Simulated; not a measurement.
Molecular dynamics of Ni₄Hg₄O₂F₁₁

Input:

```yaml
accuracy: low
crystal:
  lattice:
    - [0.0, 5.1632, 5.1632]
    - [5.1632, 0.0, 5.1632]
    - [5.1632, 5.1632, 0.0]
  atoms:
    - { symbol: Ni, position: [0.625, 0.625, 0.625], spin: 0.8 }
    - { symbol: Ni, position: [0.125, 0.625, 0.625], spin: 0.8 }
    - { symbol: Ni, position: [0.625, 0.625, 0.125], spin: 0.8 }
    - { symbol: Ni, position: [0.625, 0.125, 0.625], spin: 0.8 }
    - { symbol: Hg, position: [0.125, 0.125, 0.125] }
    - { symbol: Hg, position: [0.625, 0.125, 0.125] }
    - { symbol: Hg, position: [0.125, 0.125, 0.625] }
    - { symbol: Hg, position: [0.125, 0.625, 0.125] }
    - { symbol: O, position: [0.0, 0.0, 0.0] }
    - { symbol: O, position: [0.25, 0.25, 0.25] }
    - { symbol: F, position: [0.5585, 0.9415, 0.9415] }
    - { symbol: F, position: [0.6915, 0.3085, 0.6915] }
    - { symbol: F, position: [0.9415, 0.5585, 0.5585] }
    - { symbol: F, position: [0.9415, 0.5585, 0.9415] }
    - { symbol: F, position: [0.6915, 0.6915, 0.3085] }
    - { symbol: F, position: [0.5585, 0.9415, 0.5585] }
    - { symbol: F, position: [0.3085, 0.3085, 0.6915] }
    - { symbol: F, position: [0.6915, 0.3085, 0.3085] }
    - { symbol: F, position: [0.9415, 0.9415, 0.5585] }
    - { symbol: F, position: [0.3085, 0.6915, 0.6915] }
    - { symbol: F, position: [0.5585, 0.5585, 0.9415] }
magnetization:
  spin_polarized: true
basis:
  ecutwfc: 420.0
kpoints:
  mp_grid: { grid: [2, 2, 2] }
hamiltonian:
  xc: pbe
scf:
  occupations: { method: fermi_dirac, width: 0.05 }
  lower_state_search: "off"
md:
  timestep: 1.5
  n_steps: 260
  ensemble: npt_langevin
  temperature: 1200.0
  initial_velocities: maxwell_boltzmann
  seed: 813852
  friction: 0.02
  pressure: 10.0
  fix_cell: [shape]
```

Command:

```bash
$ dft run input.yaml --threads 4 --pin off --max-ram 10240MiB --backend cpu --events-out ev --progress --plain --runs-dir out
```

It starts from an unrelaxed structure (largest force component 0.57 eV/Å).

Output, in part (step lines):

```
md step     0: t =     0.00 fs  T =  1142.9 K  F+E_penalty+E_count = -88631.30617387 eV  E_kin = 3.102240 eV  conserved = -88611.60275303 eV  P_inst = 7.7976 GPa  V = 275.2877 Å³  selection 1  (30 SCF iters)
md step     1: t =     1.50 fs  T =  1129.9 K  F+E_penalty+E_count = -88631.32518972 eV  E_kin = 3.066953 eV  conserved = -88611.60258620 eV  P_inst = 7.7602 GPa  V = 275.3324 Å³  selection 1  (15 SCF iters)
md step     2: t =     3.00 fs  T =  1192.0 K  F+E_penalty+E_count = -88631.30800159 eV  E_kin = 3.235630 eV  conserved = -88611.60238157 eV  P_inst = 7.8085 GPa  V = 275.4600 Å³  selection 1  (16 SCF iters)
md step     3: t =     4.50 fs  T =  1133.4 K  F+E_penalty+E_count = -88631.25967303 eV  E_kin = 3.076467 eV  conserved = -88611.60207883 eV  P_inst = 7.7396 GPa  V = 275.6519 Å³  selection 1  (14 SCF iters)
md step     4: t =     6.00 fs  T =  1103.5 K  F+E_penalty+E_count = -88631.18801328 eV  E_kin = 2.995273 eV  conserved = -88611.60165405 eV  P_inst = 7.7246 GPa  V = 275.8225 Å³  selection 1  (16 SCF iters)
md step     5: t =     7.50 fs  T =  1078.6 K  F+E_penalty+E_count = -88631.08967992 eV  E_kin = 2.927734 eV  conserved = -88611.60146459 eV  P_inst = 7.7733 GPa  V = 275.9166 Å³  selection 1  (15 SCF iters)
md step     6: t =     9.00 fs  T =  1174.0 K  F+E_penalty+E_count = -88630.96778857 eV  E_kin = 3.186674 eV  conserved = -88611.60170285 eV  P_inst = 7.9966 GPa  V = 275.9173 Å³  selection 1  (16 SCF iters)
md step     7: t =    10.50 fs  T =  1134.5 K  F+E_penalty+E_count = -88630.82766708 eV  E_kin = 3.079644 eV  conserved = -88611.60131374 eV  P_inst = 8.0886 GPa  V = 275.8810 Å³  selection 1  (16 SCF iters)
[... lines left out ...]
```

The steps, from the saved trajectory:

```tsv
time (fs)	T (K)	potential energy less start (eV)	conserved less start (meV/atom)	P (GPa)	volume (Å³)
0	1143	0.000	0.00	7.8	275.3
12	1027	0.628	0.09	8.1	275.9
24	541	1.611	0.14	8.8	275.2
36	844	1.628	0.04	8.5	274.8
48	963	1.799	0.07	8.2	275.2
60	1106	1.840	0.02	8.2	275.2
72	715	2.316	0.09	8.9	274.1
84	778	2.404	0.06	8.7	273.4
96	908	2.048	0.00	7.6	274.7
108	577	2.673	0.09	8.0	276.1
120	1023	2.610	0.05	8.7	275.1
132	1328	2.225	-0.07	7.9	275.6
144	997	2.532	0.00	7.2	276.4
156	1175	2.482	-0.06	7.7	275.9
168	1036	3.245	0.04	10.3	273.4
180	1143	2.753	-0.09	9.9	271.9
192	1242	3.192	-0.08	11.2	270.7
204	1241	3.303	-0.07	11.5	271.4
216	1430	3.383	-0.20	11.5	272.5
228	1015	4.595	-0.02	14.6	271.0
240	1329	3.440	-0.10	14.2	269.2
252	1097	2.315	-0.01	10.9	271.4
264	1292	1.886	-0.06	9.2	272.5
276	1179	2.930	-0.04	11.0	272.1
288	791	3.408	-0.02	11.1	271.7
300	930	3.448	-0.03	10.5	273.2
312	821	2.882	0.00	9.0	276.1
324	1446	2.549	-0.04	8.2	281.0
336	1319	2.444	-0.03	6.4	285.2
348	1296	2.898	0.02	6.0	288.0
360	1238	3.036	0.00	6.5	286.8
372	1118	3.112	0.00	6.7	286.2
384	841	3.525	0.09	7.1	285.7
```

All steps were run. The conserved energy stayed within 0.24 meV per atom of its start (net change 0.08 meV per atom), so the integration is sound. A run of 0.39 ps of so small a system gives no equilibrium averages. No Hubbard correction was used and the magnetic state wasn't searched. Limits of this set-up: coarse k mesh, a small cell, in which the defect meets its images, a typed lattice constant that wasn't relaxed here, low accuracy level. The cell's volume went from 275 to 286 Å³.

Mean squared displacements from the first frame to the last, about the centre of mass, the cell's change included: Ni 0.15 Å², Hg 0.03 Å², O 0.18 Å², F 0.15 Å².

Last frame:

```xyz
21
Lattice="0.0000 5.2270 5.2270 5.2270 0.0000 5.2270 5.2270 5.2270 0.0000" Properties=species:S:1:pos:R:3
Ni 6.612 6.387 6.170
Ni 6.413 3.861 3.809
Ni 3.766 4.270 6.880
Ni 3.820 6.502 3.874
Hg 1.430 1.119 1.031
Hg 1.411 3.797 3.584
Hg 4.002 3.818 1.327
Hg 3.905 1.366 3.690
O -0.152 0.107 0.029
O 2.757 2.176 2.137
F 10.061 7.947 7.763
F 5.136 7.445 5.158
F 5.957 7.836 7.867
F 7.442 9.929 7.644
F 5.300 5.139 7.242
F 7.769 5.553 7.769
F 5.376 5.579 3.277
F 3.789 4.644 4.870
F 7.737 7.806 9.470
F 7.372 4.888 5.097
F 7.859 8.044 5.487
```

The run took 23 min on 4 threads of AMD EPYC 9R45 96-Core Processor (Zen 5), with other jobs on the host, peak memory 1.5 GiB.
